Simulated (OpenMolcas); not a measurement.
**Os⁴⁺ among point charges: CASSCF and CASPT2 levels and susceptibility**

Aim: the splitting of the states of Os⁴⁺ in the field of 6 point charges, its lowest levels with spin-orbit coupling and its magnetic susceptibility.

Program: OpenMolcas 26.06. Level of theory: state-averaged CASSCF and CASPT2, spin-orbit coupling by RASSI with atomic mean-field integrals. These are calculated values, not measurements, unless marked.

### 1 The atom as given

```
Species                           : Os⁴⁺ (osmium, Z = 76, 72 electrons)
Basis                             : ANO-RCC-VDZP [7s6p4d2f1g], 68 functions
Scalar Hamiltonian                : DKH2, point nucleus
Inactive shells                   : 1s 2s 2p 3s 3p 3d 4s 4p 4d 4f 5s 5p
Active space                      : 4 electrons in 5 orbitals (5d)
Some configurations of this space : 5d4
Orbitals                          : optimised for each spin and parity, averaged over all roots
```

The outer shells:

5d4
```
5d [↑ ][↑ ][↑ ][↑ ][  ]
```

The ion sits among 6 point charges of -1.7 e arranged as an octahedron (Oh), 1.94 Å from the ion.

The work runs as a chain of OpenMolcas steps in one folder; each step below is one input file. The outputs are cut to the sections that carry results. Labels, J, g values, rates, χT and fits are worked out afterwards by a script from the matrices that RASSI stores. The input lists half of the charges; inversion (Group=XYZ) makes the rest.

### 2 One- and two-electron integrals

Contents of a.inp:

```
&GATEWAY
Coord
1

Os 0.0 0.0 0.0
Basis=ANO-RCC-VDZP
Group=XYZ
NoMove
AngMom=0.0 0.0 0.0
AMFI
XField
3 Angstrom 0
1.940000 0.000000 0.000000 -1.700000
0.000000 1.940000 0.000000 -1.700000
0.000000 0.000000 1.940000 -1.700000
&SEWARD
```

On the command line:

```
OMP_NUM_THREADS=1 MOLCAS_MEM=1689 MOLCAS_PROJECT=a pymolcas a.inp > a.log
```

Output:

```text
Basis set label: OS.ANO-RCC...7S6P4D2F1G.

      Electronic valence basis set:
      ------------------
      Associated Effective Charge  76.000000 au
      Associated Actual Charge     76.000000 au
      Nuclear Model: Point charge

      Shell  nPrim  nBasis  Cartesian Spherical Contaminant
         s      24       7        X
         p      21       6        X
         d      15       4                 X
         f      11       2                 X
         g       4       1                 X
                  Relativistic Douglas-Kroll-Hess integrals:
                    - DKH order of Hamiltonian: 2
                    - DKH order of Properties : 0
                  Atomic mean-field integrals
```

### 3 CASSCF: quintets of even parity, 5 roots

Contents of a.inp:

```
&RASSCF
FileOrb=start.orb
Symmetry=1
Spin=5
nActEl=4 0 0
Inactive=15 19
Ras2=5 0
CIRoot=5 5 1
SDav=5
CIMx=300
Iter=120 100
PrWF=0.3
OrbListing=Nothing
MaxOrb=0
>>> COPY $Project.JobIph JOB001
```

start.orb holds the contracted functions of the basis, ordered by shell, or the orbitals of the step before.

Output, cut to the lines that bear on the results:

```text
[...]
      Number of active orbitals                  5
[...]
      Spin quantum number                      2.0
[...]
      Active orbitals                            5   0
[...]
      Number of CSFs                             5
      Number of root(s) required                 5
[...]
      Convergence after  8 iterations
[...]
      Natural orbitals and occupation numbers for root  1
      sym 1:   1.000000   1.000000   0.000000   1.000000   1.000000
      Natural orbitals and occupation numbers for root  2
      sym 1:   1.000000   1.000000   1.000000   1.000000   0.000000
      Natural orbitals and occupation numbers for root  3
      sym 1:   1.000000   1.000000   1.000000  -0.000000   1.000000
::    RASSCF root number  1 Total energy: -17245.44395267
::    RASSCF root number  2 Total energy: -17245.44395267
::    RASSCF root number  3 Total energy: -17245.39280588
::    RASSCF root number  4 Total energy: -17245.39280588
::    RASSCF root number  5 Total energy: -17245.39280588
```

### 4 Reference wave functions, triplets of even parity, 45 roots

Contents of a.inp:

```
&RASSCF
FileOrb=start.orb
Symmetry=1
Spin=3
nActEl=4 0 0
Inactive=15 19
Ras2=5 0
CIRoot=45 45 1
SDav=45
CIMx=300
Iter=120 100
PrWF=0.3
OrbListing=Nothing
MaxOrb=0
>>> COPY $Project.JobIph JOB002
```

Output, cut to the lines that bear on the results:

```text
[...]
      Number of active orbitals                  5
[...]
      Spin quantum number                      1.0
[...]
      Active orbitals                            5   0
[...]
      Number of CSFs                            45
      Number of root(s) required                45
[...]
      Convergence after  7 iterations
[...]
      Natural orbitals and occupation numbers for root  1
      sym 1:   1.001004   0.998745   0.022720   1.917440   0.060091
      Natural orbitals and occupation numbers for root  2
      sym 1:   1.921939   0.993591   0.056780   1.005601   0.022089
      Natural orbitals and occupation numbers for root  3
      sym 1:   0.994873   1.923136   0.022551   1.004208   0.055231
::    RASSCF root number  1 Total energy: -17245.40350422
::    RASSCF root number  2 Total energy: -17245.40350422
::    RASSCF root number  3 Total energy: -17245.40350422
[...]
::    RASSCF root number 27 Total energy: -17245.28684203
::    RASSCF root number 28 Total energy: -17245.28612127
::    RASSCF root number 29 Total energy: -17245.28612127
::    RASSCF root number 30 Total energy: -17245.28091038
```

### 5 Reference wave functions, singlets of even parity, 50 roots

Contents of a.inp:

```
&RASSCF
FileOrb=start.orb
Symmetry=1
Spin=1
nActEl=4 0 0
Inactive=15 19
Ras2=5 0
CIRoot=50 50 1
SDav=50
CIMx=300
Iter=120 100
PrWF=0.3
OrbListing=Nothing
MaxOrb=0
>>> COPY $Project.JobIph JOB003
```

Output, cut to the lines that bear on the results:

```text
[...]
      Number of active orbitals                  5
[...]
      Spin quantum number                      0.0
[...]
      Active orbitals                            5   0
[...]
      Number of CSFs                            50
      Number of root(s) required                50
[...]
      Convergence after  7 iterations
[...]
      Natural orbitals and occupation numbers for root  1
      sym 1:   0.829560   1.195454   0.031274   0.080902   1.862811
      Natural orbitals and occupation numbers for root  2
      sym 1:   0.720261   1.380339   0.070874   0.042064   1.786462
      Natural orbitals and occupation numbers for root  3
      sym 1:   1.338652   1.810724   0.074178   0.035953   0.740493
::    RASSCF root number  1 Total energy: -17245.36153608
::    RASSCF root number  2 Total energy: -17245.36153608
::    RASSCF root number  3 Total energy: -17245.36153608
[...]
::    RASSCF root number 27 Total energy: -17245.24799831
::    RASSCF root number 28 Total energy: -17245.23778860
::    RASSCF root number 29 Total energy: -17245.22457849
::    RASSCF root number 30 Total energy: -17245.22457849
```

### 6 State interaction with spin-orbit coupling

Contents of a.inp:

```
&RASSI
NrOfJobIphs=3 5 45 50
1 2 3 4 5
1 2 3 4 5 6 7 8 9 10 11 12 13 14 15 16 17 18 19 20 21 22 23 24 25 26 27
28 29 30 31 32 33 34 35 36 37 38 39 40 41 42 43 44 45
1 2 3 4 5 6 7 8 9 10 11 12 13 14 15 16 17 18 19 20 21 22 23 24 25 26 27
28 29 30 31 32 33 34 35 36 37 38 39 40 41 42 43 44 45 46 47 48 49 50
IphNames
JOB001
JOB002
JOB003
EJob
SpinOrbit
DIPRint=1.0
SOCoupling=1000.0
Subsets=2
Property=9
'ANGMOM' 1 'ANGMOM' 2 'ANGMOM' 3 'MLTPL  1' 1 'MLTPL  1' 2 'MLTPL  1' 3
'AMFI' 1 'AMFI' 2 'AMFI' 3
SOProperty=3
'ANGMOM' 1 'ANGMOM' 2 'ANGMOM' 3
```

Output, cut to the lines that bear on the results:

```text
SPIN-FREE ENERGIES:
  (Shifted by EMIN (a.u.) =     -17245.4439526656)
 SF State       Relative EMIN(au)   Rel lowest level(eV)    D:o, cm**(-1)      L_eff
     1             0.0000000000        0.0000000000              0.0000         2.0
     2             0.0000000000        0.0000000000              0.0000         2.0
     6             0.0404484490        1.1006583701           8877.4084         4.0
     7             0.0404484490        1.1006583701           8877.4084         4.0
     8             0.0404484490        1.1006583701           8877.4084         4.0
     3             0.0511467833        1.3917748746          11225.4214         2.0
     4             0.0511467833        1.3917748746          11225.4214         2.0
     5             0.0511467833        1.3917748746          11225.4214         2.0
    51             0.0824165869        2.2426695800          18088.3500         4.8
    52             0.0824165869        2.2426695800          18088.3500         4.8
[...]
Eigenvalues of complex Hamiltonian:
   -----------------------------------
  (Shifted by EMIN (a.u.) =     -17245.4439526656)
 SO State       Relative EMIN(au)   Rel lowest level(eV)    D:o, cm**(-1)     J-value
     1            -0.0514398025        0.0000000000              0.0000         1.3
     2            -0.0308014599        0.5615979130           4529.5926         1.5
     3            -0.0308014599        0.5615979129           4529.5926         1.7
     4            -0.0308014599        0.5615979129           4529.5926         1.7
     5            -0.0179977306        0.9100051350           7339.6864         1.8
     6            -0.0179977306        0.9100051350           7339.6864         2.1
     7            -0.0136351074        1.0287181599           8297.1715         2.2
     8            -0.0136351074        1.0287181599           8297.1715         2.2
     9            -0.0136351074        1.0287181599           8297.1715         2.2
    10            -0.0081164416        1.1788887064           9508.3787         2.4
    11             0.0160550099        1.8366274101          14813.3991         2.8
[...]
```

Time for these steps: 45 s (1 thread of Intel Xeon Platinum 8375C at 2.90GHz (Ice Lake), shared host).

States without spin-orbit coupling:

```csv
state,degeneracy,E (cm-1),free-ion L (%)
5E,2,0,D (100)
3T1,3,8877,H (45)
5T2,3,11225,D (100)
1T2,3,18088,G (52)
3E,2,18109,H (90)
3T1,3,18683,H (45)
1E,2,19081,I (70)
3T2,3,19416,F (53)
3A2,1,21290,F (100)
3A1,1,21300,G (100)
1A1,1,24459,G (41)
3E,2,24711,G (58)
1A2,1,27092,I (95)
1T2,3,27224,I (61)
3T1,3,27843,H (52)
1T1,3,29000,I (46)
3T2,3,29654,H (44)
3T1,3,30730,F (39)
1E,2,32064,D (56)
3T2,3,34482,D (44)
3E,2,34640,D (60)
3T2,3,35784,G (48)
1T2,3,37995,I (88)
3T1,3,38476,P (44)
```

With spin-orbit coupling:

```tsv
E (cm-1)	Degeneracy	Label	2S+1
0.0	1	A1	5
4530	3	T1	5
7340	2	E	5
8297	3	T2	5
9508	1	A2	5
14813	3	T2	3
15460	1	A1	3
16157	3	T1	3
16305	2	E	3
17938	1	A1	5
18641	3	T2	5
18843	3	T1	5
20024	3	T1	5
20313	2	E	3
20879	3	T2	3
25267	3	T2	3
25446	3	T1	3
27190	2	E	1
27667	3	T2	3
27988	3	T1	3
28626	1	A1	3
29780	3	T1	3
30290	3	T2	3
30412	2	E	3
```

The table of states holds 24 of 43 computed; the rest, higher up, is left out.

Powder χT (cm³ K/mol): 0.00 at 2 K, 0.00 at 5 K, 0.00 at 10 K, 0.01 at 20 K, 0.02 at 50 K, 0.03 at 100 K, 0.05 at 150 K, 0.06 at 200 K, 0.08 at 250 K, 0.10 at 300 K.

A ligand-field fit to the states below 45000 cm-1 gives 10Dq = 11691 cm-1, B = 846 cm-1 and C = 3490 cm-1 (C/B = 4.12), with a deviation of 199 cm-1.

Orbitals of the lowest block (energies include the constant potential of the surroundings):

```csv
shell,space,energy (hartree),mean occupation,⟨r²⟩ (bohr²)
1s,inactive,-2722.6734,2.000,0.000402
2s,inactive,-478.9559,2.000,0.00656
2p,inactive,-418.7821,6.000,0.00546
3s,inactive,-113.0054,2.000,0.0428
3p,inactive,-94.9070,6.000,0.0435
3d,inactive,-73.7539,10.000,0.0364
4s,inactive,-24.2434,2.000,0.211
4p,inactive,-18.1680,6.000,0.239
4d,inactive,-10.2932,10.000,0.277
4f,inactive,-1.5284,14.000,0.370
5s,inactive,-2.8563,2.000,1.16
5p,inactive,-1.1590,6.000,1.51
5d,RAS2,,4.000,2.79
```

### 7 CASPT2: IPEA 0.25, imaginary shift 0.1 (closed shells correlated: 5s 5p)

Contents of a.inp:

```
>>> COPY JOB001 $Project.JobIph
&CASPT2
Multistate=5 1 2 3 4 5
NoMult
Frozen=14 16
IPEA=0.25
Imaginary=0.1
MaxIter=60
WThr=0.0 0.3 0.05
PrWF=0.5
NoMix
>>> COPY JOB002 $Project.JobIph
&CASPT2
Multistate=45 1 2 3 4 5 6 7 8 9 10 11 12 13 14 15 16 17 18 19 20 21 22
23 24 25 26 27 28 29 30 31 32 33 34 35 36 37 38 39 40 41 42 43 44 45
NoMult
Frozen=14 16
IPEA=0.25
Imaginary=0.1
MaxIter=60
WThr=0.0 0.3 0.05
PrWF=0.5
NoMix
>>> COPY JOB003 $Project.JobIph
&CASPT2
Multistate=50 1 2 3 4 5 6 7 8 9 10 11 12 13 14 15 16 17 18 19 20 21 22
23 24 25 26 27 28 29 30 31 32 33 34 35 36 37 38 39 40 41 42 43 44 45 46
47 48 49 50
NoMult
Frozen=14 16
IPEA=0.25
Imaginary=0.1
MaxIter=60
WThr=0.0 0.3 0.05
PrWF=0.5
NoMix
```

Output, cut to the lines that bear on the results:

```text
[...]
      Active orbitals                            5   0
[...]
      E2 (Variational):          -0.1876725426
      Total energy:          -17245.6316252082
[...]
::    CASPT2 Root  1     Total energy: -17245.63162521
::    CASPT2 Root  2     Total energy: -17245.63163958
[...]
::    CASPT2 Root 27     Total energy: -17245.45391313
::    CASPT2 Root 28     Total energy: -17245.44227329
::    CASPT2 Root 29     Total energy: -17245.43020453
::    CASPT2 Root 30     Total energy: -17245.43048506
```

Time for this run: 16 s (1 thread of Intel Xeon Platinum 8375C at 2.90GHz (Ice Lake), shared host).

SS-CASPT2: lowest energy less the reference's lowest, -0.1877 hartree; reference weights 0.953 to 0.969.

States without spin-orbit coupling:

```csv
state,degeneracy,E (cm-1),free-ion L (%)
5E,2,0,D (100)
3T1,3,7805,H (45)
5T2,3,11504,D (100)
1T2,3,16421,G (52)
3T1,3,17185,H (45)
3E,2,17243,H (90)
1E,2,17434,I (70)
3T2,3,17921,F (53)
3A2,1,19257,F (100)
3A1,1,19638,G (100)
1A1,1,21916,G (41)
3E,2,22588,G (58)
1T2,3,25588,I (61)
1A2,1,25842,I (95)
3T1,3,26725,H (52)
1T1,3,27193,I (46)
1E,2,28293,D (56)
3T2,3,28586,H (44)
3T1,3,29450,F (39)
3T2,3,32011,D (44)
3E,2,32576,D (60)
3T2,3,33881,G (48)
3T1,3,36442,P (44)
1T2,3,37170,I (88)
```

With spin-orbit coupling:

| E (cm-1) | Degeneracy | Label | 2S+1 |
| --- | --- | --- | --- |
| 0 | 1 | A1 | 5 |
| 4880 | 3 | T1 | 5 |
| 7800 | 2 | E | 5 |
| 8770 | 3 | T2 | 5 |
| 10030 | 1 | A2 | 5 |
| 14340 | 3 | T2 | 3 |
| 15320 | 1 | A1 | 3 |
| 15810 | 2 | E | 3 |
| 16090 | 3 | T1 | 3 |
| 18090 | 1 | A1 | 5 |
| 18900 | 3 | T1 | 5 |
| 18930 | 3 | T2 | 5 |
| 20280 | 3 | T1 | 5 |
| 20330 | 2 | E | 3 |
| 20910 | 3 | T2 | 3 |
| 24890 | 3 | T2 | 3 |
| 25170 | 3 | T1 | 3 |
| 26740 | 2 | E | 1 |
| 26970 | 3 | T2 | 3 |
| 27430 | 3 | T1 | 3 |
| 28320 | 1 | A1 | 3 |
| 28910 | 3 | T1 | 3 |
| 29400 | 3 | T2 | 3 |
| 29410 | 2 | E | 3 |

Powder χT (cm³ K/mol): 0.00 at 2 K, 0.00 at 5 K, 0.00 at 10 K, 0.01 at 20 K, 0.01 at 50 K, 0.03 at 100 K, 0.04 at 150 K, 0.06 at 200 K, 0.07 at 250 K, 0.09 at 300 K.

A ligand-field fit to the states below 45000 cm-1 gives 10Dq = 11844 cm-1, B = 690 cm-1 and C = 3338 cm-1 (C/B = 4.84), with a deviation of 401 cm-1.

### 8 The methods side by side

A. CASSCF
B. SS-CASPT2, IPEA 0.25, imaginary shift 0.1 (closed shells correlated: 5s 5p)

```csv
method,ground state,first state of that spin (cm-1),first gap with spin-orbit (cm-1),χT at 300 K
A,5E,5T2 11230,4529.6,0.10
B,5E,5T2 11500,4881.6,0.09
```

### 9 Outcome

| quantity | value |
| --- | --- |
| method | SS-CASPT2, IPEA 0.25, imaginary shift 0.1 (closed shells correlated: 5s 5p) |
| spin-free ground state | 5E, 2-fold in its orbital part |
| first state of the same spin within the active space | 5T2 at 11500 cm⁻¹ |
| lowest level | 1-fold A1 |
| next level | 4881.6 cm⁻¹ |
| χT at 300 K | 0.09 cm³ K/mol |
| effective moment at 300 K | 0.84 μB |

Cost by method:

```csv
method,time of its own steps,time with the reference
A. CASSCF,45 s,45 s
"B. SS-CASPT2, IPEA 0.25, imaginary shift 0.1, +5s 5p",16 s,62 s
```

Times are of one thread on a shared host.

The spin-free ground state (5E) comes to 100 % from free-ion D terms and keeps the highest spin of the shell. χT at 300 K is 0.09, against 3.01 cm³ K/mol for the spin alone, so orbital moment, zero-field splitting or mixing of spin states lowers it. An active space of the d shell alone favours high spin; real ions in strong fields can be low spin. A ligand-field fit to the states below 45000 cm-1 gives 10Dq = 11844 cm-1, B = 690 cm-1 and C = 3338 cm-1 (C/B = 4.84), with a deviation of 401 cm-1. CASPT2 does not keep the components of a term degenerate, and the means are used. An orbital doublet at a regular site is open to a Jahn-Teller distortion, which this geometry leaves out. Point charges leave out covalency, so the field and the spin state can differ from those of real complexes. With metal d orbitals alone active, the gaps between spin states are rough; where two lie within a few thousand cm-1, their order is open. This is an electrostatic model: the charges have no orbitals.
